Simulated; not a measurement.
# ScBi: equation of state, part 2 of 2

How stiff is ScBi, and at what volume does the pressure vanish? The cell is scaled evenly, atoms carried along, and solved with LAPW, PAW and all-electron datasets made for the crystal.

DFT r²SCAN; a Materials Project cell. «Crystal datasets» are all-electron PAW datasets made for this crystal. The steps go on from the part before.

## Step 7: Volume × 1.02, LAPW

The input, input.yaml:

```yaml
crystal:
  lattice:
    - [0.0, 3.0320455635, 3.0320455635]
    - [3.0320455635, 0.0, 3.0320455635]
    - [3.0320455635, 3.0320455635, 0.0]
  atoms:
    - { symbol: Sc, position: [0.5, 0.5, 0.5] }
    - { symbol: Bi, position: [0.0, 0.0, 0.0] }
kpoints:
  mp_grid: { grid: [10, 10, 10] }
scf:
  occupations: { method: fermi_dirac, width: 0.08 }
hamiltonian:
  xc: r2scan
  pseudopotentials: { kind: all_electron, lapw: { basis_error: 0.0005 } }
output:
  forces: true
  stress: true
  eigenvalues: true
```

What it wrote (excerpt; [...] marks lines left out):

```text
LAPW: plane waves up to 7.563 Å⁻¹, error target 5.0e-4 eV per atom; small_component_spin mean_spin; Sc in spheres of 1.464 Å, 11 of its electrons in bands, Dirac shells []; Bi in spheres of 1.568 Å, 37 of its electrons in bands, Dirac shells []
[...]
Pseudopotentials: kind: all_electron
Pseudopotential: Sc, LAPW, valence charge 11, Koelling and Harmon's equation, gaussian nucleus
Pseudopotential: Bi, LAPW, valence charge 37, Koelling and Harmon's equation, gaussian nucleus
Functional definition: r2SCAN
[...]
Crystal: 2 atoms, lattice volume = 55.749 Å³
Basis set: ecut = 217.92072141090583 eV, 411 PW (Γ), exchange–correlation at level 3
Bands: 29, of which v1, the nominal top of the filled ones, is band 24 counted from 1 (23 counted from 0)
Symmetry: 48 space group operations
Space group: Fm-3m (ITA 225), of the structure as read, at distance tolerance 3.8e-5 Å
k-points: 47 of 1000
[...]
the basis was enlarged: its passes take 1.7 MiB over the memory plan, 1 of 1 planned eigensolver slots
[...]
SCF iter  10: F=-606578.803027 eV  HF=-606578.803027 eV  |F-HF|=2.39e-8  |Δ(HF+E_count)|=   5.62e-8  Δρ=8.67e-6  dr2=8.67e-8  dr2_τ=9.03e-8  ethr=5.02e-10  ⟨swp⟩=2.0  Hψ=4029  notcnv=0
[...]
SCF converged after 10 iterations
Free energy (F): -606578.803027 eV
[...]
E sigma→0 (E₀):  -606578.799309 eV
Entropy (-TS):   -0.007436 eV (-3.718 meV/atom)
Fermi energy:    13.067478 eV
[...]
--- Forces (eV/Å), atoms counted from 1 ---
  atom   1  Sc    -0.00000000     0.00000000     0.00000000
  atom   2  Bi    -0.00000000     0.00000000     0.00000000
[...]
--- Stress (GPa, compression-positive) ---
       -1.601292       0.000000      -0.000000
        0.000000      -1.601292       0.000000
       -0.000000       0.000000      -1.601292
  P = ⅓ Tr σ = -1.6013 GPa (-16.013 kbar)
--- Band table (eV; the first three rows and the last of 47) ---
[...]
```

Wall time 18 s (1 thread, shared host).

In short: pressure -1.60 GPa; no gap.

## Step 8: Volume × 1.02, PAW

input.yaml, as its differences from that of step 7:

```diff
@@ -14,3 +14,3 @@
   xc: r2scan
-  pseudopotentials: { kind: all_electron, lapw: { basis_error: 0.0005 } }
+  pseudopotentials: { kind: paw }
 output:
@@ -19 +19,2 @@
   eigenvalues: true
+  efg: { contact_densities: true }
```

What it wrote (excerpt; [...] marks lines left out):

```text
Bi: output.efg is read without spin–orbit coupling, which moves field gradients at and beside such atoms by some per cent and up to a factor of two; PAW files take it under magnetization.noncollinear and magnetization.spin_orbit
[...]
[... 4 set-up lines as earlier in the session ...]
[...]
Crystal: 2 atoms, lattice volume = 55.749 Å³
Basis set: ecut = 500 eV, 1411 PW (Γ), exchange–correlation on 128×128×128 points (64 copies of the dense FFT grid, shifted against one another)
Bands: 17, of which v1, the nominal top of the filled ones, is band 13 counted from 1 (12 counted from 0)
[... 2 set-up lines as earlier in the session ...]
[...]
  atom   1  Sc     0.00000000    -0.00000000     0.00000000
  atom   2  Bi    -0.00000000    -0.00000000    -0.00000000
[...]
--- Stress (GPa, compression-positive) ---
       -1.596545      -0.000000       0.000000
       -0.000000      -1.596545      -0.000000
        0.000000       0.000000      -1.596545
  P = ⅓ Tr σ = -1.5965 GPa (-15.965 kbar)
--- PAW observables at the nuclei: V_zz in 10²¹ V/m², potentials from the cell's mean, atoms counted from 1 ---
  atom   1  Sc V_zz =    -0.000000   η = 0.0000   by run symmetry: forbidden
            electrostatic potential = -2369.631766 V   contact ρ = 48498.409837 e/Å³
  atom   2  Bi V_zz =    -0.000000   η = 0.0000   by run symmetry: forbidden
            electrostatic potential = -17831.301693 V   contact ρ = 17898324.633952 e/Å³
--- Band table (eV; the first three rows and the last of 47) ---
  k-point 0: bands = ["-42.0140", "-19.6330", "-19.6330", "-19.6330", "-12.3220", "-12.3220", "-12.2637", "-12.2637", "-12.2637", "-1.5639", "11.3705", "11.3705", "11.3705", "11.5714", "11.5714", "11.5891", "11.5891"]
[...]
```

It took 8.5 s on 1 thread, shared host.

This run gives: pressure -1.60 GPa; no gap.

## Step 9: Volume × 1.04, LAPW

The input, input.yaml:

```yaml
crystal:
  lattice:
    - [0.0, 3.0517347228, 3.0517347228]
    - [3.0517347228, 0.0, 3.0517347228]
    - [3.0517347228, 3.0517347228, 0.0]
  atoms:
    - { symbol: Sc, position: [0.5, 0.5, 0.5] }
    - { symbol: Bi, position: [0.0, 0.0, 0.0] }
kpoints:
  mp_grid: { grid: [10, 10, 10] }
scf:
  occupations: { method: fermi_dirac, width: 0.08 }
hamiltonian:
  xc: r2scan
  pseudopotentials: { kind: all_electron, lapw: { basis_error: 0.0005 } }
output:
  forces: true
  stress: true
  eigenvalues: true
```

What it wrote (excerpt; [...] marks lines left out):

```text
LAPW: plane waves up to 7.506 Å⁻¹, error target 5.0e-4 eV per atom; small_component_spin mean_spin; Sc in spheres of 1.475 Å, 11 of its electrons in bands, Dirac shells []; Bi in spheres of 1.577 Å, 37 of its electrons in bands, Dirac shells []
[...]
[... 4 set-up lines as earlier in the session ...]
[...]
Crystal: 2 atoms, lattice volume = 56.842 Å³
Basis set: ecut = 214.6523076172997 eV, 411 PW (Γ), exchange–correlation at level 3
Bands: 29, of which v1, the nominal top of the filled ones, is band 24 counted from 1 (23 counted from 0)
[... 2 set-up lines as earlier in the session ...]
k-points: 47 of 1000
[...]
the basis was enlarged: its passes take 1.7 MiB over the memory plan, 1 of 1 planned eigensolver slots
[...]
SCF iter  10: F=-606578.788461 eV  HF=-606578.788462 eV  |F-HF|=2.37e-8  |Δ(HF+E_count)|=   4.97e-8  Δρ=8.50e-6  dr2=8.56e-8  dr2_τ=8.43e-8  ethr=4.60e-10  ⟨swp⟩=2.0  Hψ=4032  notcnv=0
[...]
SCF converged after 10 iterations
Free energy (F): -606578.788461 eV
[...]
E sigma→0 (E₀):  -606578.784773 eV
Entropy (-TS):   -0.007377 eV (-3.689 meV/atom)
Fermi energy:    12.756827 eV
[...]
--- Forces (eV/Å), atoms counted from 1 ---
  atom   1  Sc    -0.00000000     0.00000000    -0.00000000
  atom   2  Bi     0.00000000    -0.00000000     0.00000000
[...]
--- Stress (GPa, compression-positive) ---
       -2.652159       0.000000      -0.000000
        0.000000      -2.652159       0.000000
       -0.000000       0.000000      -2.652159
  P = ⅓ Tr σ = -2.6522 GPa (-26.522 kbar)
--- Band table (eV; the first three rows and the last of 47) ---
[...]
```

Run time: 20 s. Hardware: 1 thread, shared host.

Result: pressure -2.65 GPa; no gap.

## Step 10: Volume × 1.04, PAW

input.yaml, as its differences from that of step 9:

```diff
@@ -14,3 +14,3 @@
   xc: r2scan
-  pseudopotentials: { kind: all_electron, lapw: { basis_error: 0.0005 } }
+  pseudopotentials: { kind: paw }
 output:
@@ -19 +19,2 @@
   eigenvalues: true
+  efg: { contact_densities: true }
```

What it wrote (excerpt; [...] marks lines left out):

```text
Bi: output.efg is read without spin–orbit coupling, which moves field gradients at and beside such atoms by some per cent and up to a factor of two; PAW files take it under magnetization.noncollinear and magnetization.spin_orbit
[...]
[... 4 set-up lines as earlier in the session ...]
[...]
Crystal: 2 atoms, lattice volume = 56.842 Å³
Basis set: ecut = 500 eV, 1459 PW (Γ), exchange–correlation on 128×128×128 points (64 copies of the dense FFT grid, shifted against one another)
Bands: 17, of which v1, the nominal top of the filled ones, is band 13 counted from 1 (12 counted from 0)
[... 2 set-up lines as earlier in the session ...]
[...]
  atom   1  Sc     0.00000000    -0.00000000     0.00000000
  atom   2  Bi    -0.00000000     0.00000000     0.00000000
[...]
--- Stress (GPa, compression-positive) ---
       -2.647853      -0.000000       0.000000
       -0.000000      -2.647853      -0.000000
        0.000000      -0.000000      -2.647853
  P = ⅓ Tr σ = -2.6479 GPa (-26.479 kbar)
--- PAW observables at the nuclei: V_zz in 10²¹ V/m², potentials from the cell's mean, atoms counted from 1 ---
  atom   1  Sc V_zz =    -0.000000   η = 0.0000   by run symmetry: forbidden
            electrostatic potential = -2369.247147 V   contact ρ = 48498.403014 e/Å³
  atom   2  Bi V_zz =    -0.000000   η = 0.0000   by run symmetry: forbidden
            electrostatic potential = -17830.995969 V   contact ρ = 17898327.839405 e/Å³
--- Band table (eV; the first three rows and the last of 47) ---
  k-point 0: bands = ["-42.3375", "-19.9519", "-19.9519", "-19.9519", "-12.5634", "-12.5634", "-12.5077", "-12.5077", "-12.5077", "-1.7406", "11.0968", "11.0968", "11.0968", "11.2756", "11.2756", "11.2798", "11.2798"]
[...]
```

It took 8.6 s on 1 thread, shared host.

In short: pressure -2.65 GPa; no gap.

## Step 11: Volume × 1.04, crystal datasets

input.yaml, as its differences from that of step 10:

```diff
@@ -14,3 +14,3 @@
   xc: r2scan
-  pseudopotentials: { kind: paw }
+  pseudopotentials: { kind: all_electron, datasets: crystal }
 output:
```

What it wrote (excerpt; [...] marks lines left out):

```text
[...]
Bi: output.efg is read without spin–orbit coupling, which moves field gradients at and beside such atoms by some per cent and up to a factor of two; PAW files take it under magnetization.noncollinear and magnetization.spin_orbit
[...]
[... 4 set-up lines as earlier in the session ...]
[...]
Crystal: 2 atoms, lattice volume = 56.842 Å³
Basis set: ecut = 260 eV, 537 PW (Γ), exchange–correlation on 96×96×96 points (27 copies of the dense FFT grid, shifted against one another)
Bands: 17, of which v1, the nominal top of the filled ones, is band 13 counted from 1 (12 counted from 0)
[...]
  atom   1  Sc     0.00000000    -0.00000000    -0.00000000
  atom   2  Bi    -0.00000000     0.00000000    -0.00000000
[...]
--- Stress (GPa, compression-positive) ---
       -2.647948       0.000000       0.000000
        0.000000      -2.647948       0.000000
        0.000000       0.000000      -2.647948
  P = ⅓ Tr σ = -2.6479 GPa (-26.479 kbar)
--- PAW observables at the nuclei: V_zz in 10²¹ V/m², potentials from the cell's mean, atoms counted from 1 ---
  atom   1  Sc V_zz =    +0.000000   η = 0.0000   by run symmetry: forbidden
            electrostatic potential = -2370.007278 V   contact ρ = 48524.124967 e/Å³
  atom   2  Bi V_zz =    -0.000000   η = 0.0000   by run symmetry: forbidden
            electrostatic potential = -17830.464626 V   contact ρ = 17854697.156617 e/Å³
--- Band table (eV; the first three rows and the last of 47) ---
  k-point 0: bands = ["-39.9564", "-17.5700", "-17.5700", "-17.5700", "-10.1360", "-10.1360", "-10.0806", "-10.0806", "-10.0806", "0.6460", "13.4877", "13.4877", "13.4877", "13.6671", "13.6671"]
[...]
```

Wall time 14 s (1 thread, shared host).

This run gives: pressure -2.65 GPa; no gap.

## Step 12: The equation of state

The rows at scale 1 come from earlier runs of the unscaled cell with the same settings.

```
          method  volume (Å³/atom)  F above the lowest (meV/atom)  pressure (GPa)
            LAPW            26.235                            6.0            2.29
            LAPW            26.781                            0.7            0.86
            LAPW            27.328                            0.0           -0.44
            LAPW            27.875                            3.5           -1.60
            LAPW            28.421                           10.8           -2.65
             PAW            26.235                            6.0            2.30
             PAW            26.781                            0.7            0.86
             PAW            27.328                            0.0           -0.43
             PAW            27.875                            3.5           -1.60
             PAW            28.421                           10.8           -2.65
crystal datasets            26.235                              –            2.30
crystal datasets            27.328                              –           -0.43
crystal datasets            28.421                              –           -2.65
```

## Step 13: Summary of results

What follows sums up all 2 parts.

| quantity | value |
| --- | --- |
| equilibrium volume (LAPW) | 27.137 Å³/atom |
| bulk modulus (LAPW) | 63 GPa |
| its pressure derivative (LAPW) | 4.2 |
| equilibrium volume (PAW) | 27.140 Å³/atom |
| bulk modulus (PAW) | 63 GPa |
| its pressure derivative (PAW) | 4.1 |

A third-order Birch-Murnaghan fit to the LAPW pressures puts zero pressure at 27.14 Å³/atom, -0.7 % from the given cell, with a bulk modulus of 63 GPa. PAW's volume lies less than 0.01 % and its modulus less than 0.1 % from LAPW's. No thermal or zero-point expansion is included. Spin-orbit coupling is left out, though the cell holds Bi; in elements this heavy it can shift bands and gaps by tenths of an eV.
